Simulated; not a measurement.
**O: where the electrons are**

Aim: see in O how the density differs from that of free atoms, which states sit where, how the density follows a moved atom, where a hole goes and where an added electron goes. The geometry is as listed and is not relaxed.

Computed with an electronic-structure code (DFT PBE, scalar-relativistic, plane waves, PAW, unless a step's input says otherwise).

### Step 1. The structure to begin with

The structure is tetragonal, space group P4_12_12 (No. 92). The conventional cell has a = 4.044 Å, b = 4.044 Å, c = 8.783 Å, α = 90.00°, β = 90.00°, γ = 90.00°. O (site symmetry 1) has 1 O at 1.22 Å as nearest neighbours.

Coordinates:

```xyz
8
Lattice="4.0442 0.0000 0.0000 0.0000 4.0442 0.0000 0.0000 0.0000 8.7833" Properties=species:S:1:pos:R:3 pbc="T T T"
O     2.2482    1.4722    4.6610
O     1.7960    2.5720    0.2694
O     3.4943    3.8180    2.4652
O     0.5499    0.2261    6.8568
O     2.5720    1.7960    8.5139
O     1.4722    2.2482    4.1222
O     3.8180    3.4943    6.3181
O     0.2261    0.5499    1.9264
```

The structure comes from the Materials Project (structure only).

### Step 2. Ground state at the listed geometry

Input file input.yaml:

```yaml
crystal:
  lattice:
    - [4.0441824888, 0.0, 0.0]
    - [0.0, 4.0441824888, 0.0]
    - [0.0, 0.0, 8.7832658222]
  atoms:
    - { symbol: O, position: [0.55591719, 0.3640279, 0.53067136], spin: 1.0 }
    - { symbol: O, position: [0.44408281, 0.6359721, 0.03067136], spin: 1.0 }
    - { symbol: O, position: [0.8640279, 0.94408281, 0.28067136], spin: 1.0 }
    - { symbol: O, position: [0.1359721, 0.05591719, 0.78067136], spin: 1.0 }
    - { symbol: O, position: [0.6359721, 0.44408281, 0.96932864], spin: 1.0 }
    - { symbol: O, position: [0.3640279, 0.55591719, 0.46932864], spin: 1.0 }
    - { symbol: O, position: [0.94408281, 0.8640279, 0.71932864], spin: 1.0 }
    - { symbol: O, position: [0.05591719, 0.1359721, 0.21932864], spin: 1.0 }
magnetization:
  spin_polarized: true
basis:
  ecutwfc: 420
  fft_grid_basis: typed
kpoints:
  mp_grid: { grid: [6, 6, 4] }
hamiltonian:
  xc: pbe
  pseudopotentials: { kind: paw }
scf:
  occupations: { method: gaussian, width: 0.05 }
output:
  forces: true
  stress: true
  eigenvalues: true
  bader: true
  write_density: true
  volumetric_format: npy
  populations: true
  elf: true
```

The run is started by

```
$ dft run input.yaml --threads 2 --pin off --max-ram 4096MiB --backend cpu --events-out ev --progress --plain --runs-dir out
```

The program printed, cut to the lines that bear on the results:

```text
Warning: RAYON_NUM_THREADS=2 ignored (pool sized by the plan → 2); use --threads N
[...]
Pseudopotentials: kind: paw
Pseudopotential: O, paw, valence charge 6, recommended cutoff 420 eV (normal), O.paw
Functional definition: PBE
[...]
Crystal: 8 atoms, lattice volume = 143.654 Å³
Basis set: ecut = 420 eV, 2805 PW (Γ), exchange–correlation on 60×60×120 points (8 copies of the dense FFT grid, shifted against one another)
Bands: 36, of which v1, the nominal top of the filled ones, is band 24 counted from 1 (23 counted from 0)
Symmetry: 8 space group operations
Space group: P41212 (ITA 92), of the structure as read, at distance tolerance 5.2e-5 Å
Magnetic group: BNS 92.111 (UNI 771), of the structure as read, at distance tolerance 5.2e-5 Å
[...]
  site symbol       q [e]    m [muB]
     0      O      5.9502     0.9957
     1      O      5.9502     0.9957
     2      O      5.9502     0.9957
     3      O      5.9502     0.9957
     4      O      5.9502     0.9957
     5      O      5.9502     0.9957
     6      O      5.9502     0.9957
     7      O      5.9502     0.9957
  spilling = 0.008298 (of n_electrons = 48.000000)
--- Bader charges: 8 sites ---
  site symbol  charge [e]  shift [e]    m [muB]
     0      O      0.0000     0.0000     1.0000
     1      O      0.0000     0.0000     1.0000
     2      O      0.0000     0.0000     1.0000
     3      O      0.0000     0.0000     1.0000
     4      O      0.0000     0.0000     1.0000
     5      O      0.0000     0.0000     1.0000
     6      O      0.0000     0.0000     1.0000
     7      O      0.0000     0.0000     1.0000
  estimated error of the sums over rays = 1.8e-5 e
```

It took 1.8 min on 2 threads of Intel Xeon at 2.50GHz (Skylake/Cascade Lake), shared host; peak memory 0.52 GiB.

### Step 3. The fields of the base run

Density in a lattice plane of the grid's cell (edges 4.04 and 8.78 Å, at 0.056 of the third edge), which holds O.

Ten even steps from ' ' (0.00 e/Å³) to '@' (6.47 e/Å³):
```
                        
                        
  ::::..                
::%%@@==                
--##%%==              ..
......                ..
                        
                        
                        
                        
                        
                        
                    ....
::..              ::====
++++::            ..--==
++**--              ..::
....                    
                        
                        
                        
```
Columns run along the first of these edges and rows up along the second, over one cell in 12 and 20 even steps from the bottom left corner. Atoms in the plane (fractional): O at (0.14, 0.78).

ELF in the same plane.

Ten even steps from ' ' (0.00) to '@' (0.89):
```
  ....                  
++####++..            ..
%%@@@@@@##::          --
%%**##@@@@++      ..::==
##**##@@@@++    ..==++++
++**##%%**::    ..++##**
--::::::          ::++**
::          ..        ::
          ..----..      
          ..----..      
                        
::                ::++++
==....        ..**@@@@%%
**++**++::    ==%%@@%%##
####@@@@++    ==%%%%####
##%%@@@@++    ..==++==**
@@@@@@##::          ::++
**##++..              --
  ..                    
                        
```
Columns run along the first of these edges and rows up along the second, over one cell in 12 and 20 even steps from the bottom left corner. Atoms in the plane (fractional): O at (0.14, 0.78).

Both are smooth fields of the valence electrons: close to the nuclei they are not physical.

Spin density (up less down) in a lattice plane of the grid's cell (edges 4.04 and 8.78 Å, at 0.056 of the third edge), which holds O.

Ten even steps from ' ' (-0.01 e/Å³) to '@' (1.46 e/Å³):
```
                        
                        
  ::::                  
::@@%%--                
  ==@@==                
    ..                  
                        
                        
                        
                        
                        
                        
                    ....
                  ::==::
  ==--            ..::  
--##--                  
..::..                  
                        
                        
                        
```
Columns run along the first of these edges and rows up along the second, over one cell in 12 and 20 even steps from the bottom left corner. Atoms in the plane (fractional): O at (0.14, 0.78).

Maxima of ELF outside the ion cores: 0.90 beside O, off the lines to its neighbours, 0.6 Å from O; 0.77 on the O–O line, 0.6 Å from O.

The reference for the deformation density is the superposition of neutral spherical atoms (taken from a run stopped after its first cycle, not shown).

Deformation density: the crystal less neutral atoms. These are valence pseudo-densities (PAW): inside the atomic spheres they are not the true ones.

Deformation density in a lattice plane of the grid's cell (edges 4.04 and 8.78 Å, at 0.056 of the third edge), which holds O.

Ten even steps from '0' (-383.60 × 10⁻³ e/Å³) to '9' (272.90 × 10⁻³ e/Å³):
```
555555555555
555555555555
577655555555
469865555555
507865555555
555555555555
555555555555
555555555555
555555555555
555555555555
555555555555
555555555555
555555555665
655555556653
536655555547
277655555555
566555555555
555555555555
555555555555
555555555555
```
Columns run along the first of these edges and rows up along the second, over one cell in 12 and 20 even steps from the bottom left corner. Atoms in the plane (fractional): O at (0.14, 0.78).

**Describe the bonding charge.**

- O–O (1.22 Å): Δρ is +0.32 e/Å³ at the midpoint, where it peaks: charge gathers in the bond, as in covalent bonding.
- Outside the cores the largest gain is 0.32 e/Å³, at the edge of the O core regions, and the largest loss 0.08 e/Å³, at the edge of the O core regions.
- In all about 0.15 e an atom is rearranged against the free atoms.

**Does the calculation give a gap?**

It is gapped, with a Kohn–Sham gap of 1.4 eV on the k-point mesh.

### Step 4. Densities by energy window

The windows are set from the levels of the base run, in eV from its Fermi level.

Input file input.yaml:

```yaml
crystal:
  lattice:
    - [4.0441824888, 0.0, 0.0]
    - [0.0, 4.0441824888, 0.0]
    - [0.0, 0.0, 8.7832658222]
  atoms:
    - { symbol: O, position: [0.55591719, 0.3640279, 0.53067136], spin: 0.56 }
    - { symbol: O, position: [0.44408281, 0.6359721, 0.03067136], spin: 0.56 }
    - { symbol: O, position: [0.8640279, 0.94408281, 0.28067136], spin: 0.56 }
    - { symbol: O, position: [0.1359721, 0.05591719, 0.78067136], spin: 0.56 }
    - { symbol: O, position: [0.6359721, 0.44408281, 0.96932864], spin: 0.56 }
    - { symbol: O, position: [0.3640279, 0.55591719, 0.46932864], spin: 0.56 }
    - { symbol: O, position: [0.94408281, 0.8640279, 0.71932864], spin: 0.56 }
    - { symbol: O, position: [0.05591719, 0.1359721, 0.21932864], spin: 0.56 }
magnetization:
  spin_polarized: true
basis:
  ecutwfc: 420
  fft_grid_basis: typed
kpoints:
  mp_grid: { grid: [6, 6, 4] }
hamiltonian:
  xc: pbe
  pseudopotentials: { kind: paw }
scf:
  occupations: { method: gaussian, width: 0.05 }
  n_extra_bands: 12
output:
  forces: true
  stress: false
  eigenvalues: true
  bader: false
  write_density: false
  volumetric_format: npy
  populations: true
  band_densities:
    - { e_range: [-1.28, -0.67] }
    - { e_range: [0.67, 1.28] }
    - { e_range: [0.65, 1.74] }
    - { e_range: [-1.5, -0.65] }
    - { e_range: [-6.07, -5.21] }
    - { e_range: [-8.18, -6.32] }
  dos:
    e_range: [-30, 8]
    de: 0.02
    method: { smearing: { sigma: 0.03, scheme: gaussian } }
    projected: { site_lists: { O: [O] } }
checkpoint:
  read: start.run
  write: ck
  compress: false
  write_wavefunctions: false
  write_every: 100000
```

The run is started by

```
$ dft run input.yaml --threads 2 --pin off --max-ram 4096MiB --backend cpu --events-out ev --progress --plain --runs-dir out
```

The program printed, cut to the lines that bear on the results:

```text
Warning: checkpoint.read: spin seed differs: saved 367b240198cb…, current fa3453cd01fc…; the loaded state replaces the seed-built initial guess (but the starting_ns of a DFT+U solve that opens without the state's occupation matrices), so the run may converge into the producing seed's [...]
Warning: RAYON_NUM_THREADS=2 ignored (pool sized by the plan → 2); use --threads N
scf.n_extra_bands = 12 over 24 filled bands (N_el = 48.0): the run solves 36 bands
[...]
[... 3 set-up lines as earlier in the session ...]
[...]
  spilling = 0.008298 (of n_electrons = 48.000000)
--- Band densities, each state counted as filled ---
  window                                       electrons  max residual (eV)  cut levels
  e_range: [-1.28, -0.67]            7.319444 + 0.000000             1.6e-6           0
  e_range: [0.67, 1.28]              0.000000 + 3.944444             1.2e-4           0
  e_range: [0.65, 1.74]              0.000000 + 8.000000             1.2e-4           0
  e_range: [-1.5, -0.65]             8.000000 + 0.000000             1.6e-6           0
  e_range: [-6.07, -5.21]            0.000000 + 8.000000             4.6e-6           0
  e_range: [-8.18, -6.32]           12.000000 + 4.000000             4.6e-6           0
```

It took 17 s on 2 threads of Intel Xeon at 2.50GHz (Skylake/Cascade Lake), shared host; peak memory 0.5 GiB.

```csv
window (eV from the valence-band maximum),what it holds,electrons a cell,main Löwdin character
−7.5 to −5.6 eV,a separate group of bands,16.00,O 2p (90 %) and O 2s (10 %)
−5.4 to −4.5 eV,a separate group of bands,8.00,O 2p (over 95 %)
−0.8 to 0.0 eV,the whole upper valence band,8.00,O 2p (over 95 %)
−0.6 to 0.0 eV,the top of the valence band,7.32,O 2p (over 95 %)
+1.3 to +2.4 eV,a separate group of bands,8.00,O 2p (over 95 %)
+1.4 to +2.0 eV,the bottom of the conduction band,3.94,O 2p (over 95 %)
```

Density of the top of the valence band, scaled to one electron a cell, in a lattice plane of the grid's cell (edges 4.04 and 8.78 Å, at 0.056 of the third edge), which holds O.

Ten even steps from '0' (0.06 × 10⁻³ per Å³) to '9' (169.20 × 10⁻³ per Å³):
```
000000000000
000000000000
022000000000
297300000000
049400000000
001000000000
000000000000
000000000000
000000000000
000000000000
000000000000
000000000000
000000000011
000000000242
042000000120
373000000000
120000000000
000000000000
000000000000
000000000000
```
Columns run along the first of these edges and rows up along the second, over one cell in 12 and 20 even steps from the bottom left corner. Atoms in the plane (fractional): O at (0.14, 0.78).

Löwdin projections on the PAW files' atomic orbitals give O 2p (over 95 %). Its net spin polarisation is +100 % (up less down). The states are tightly held on the atoms.

(Continued in part 2 of 3.)
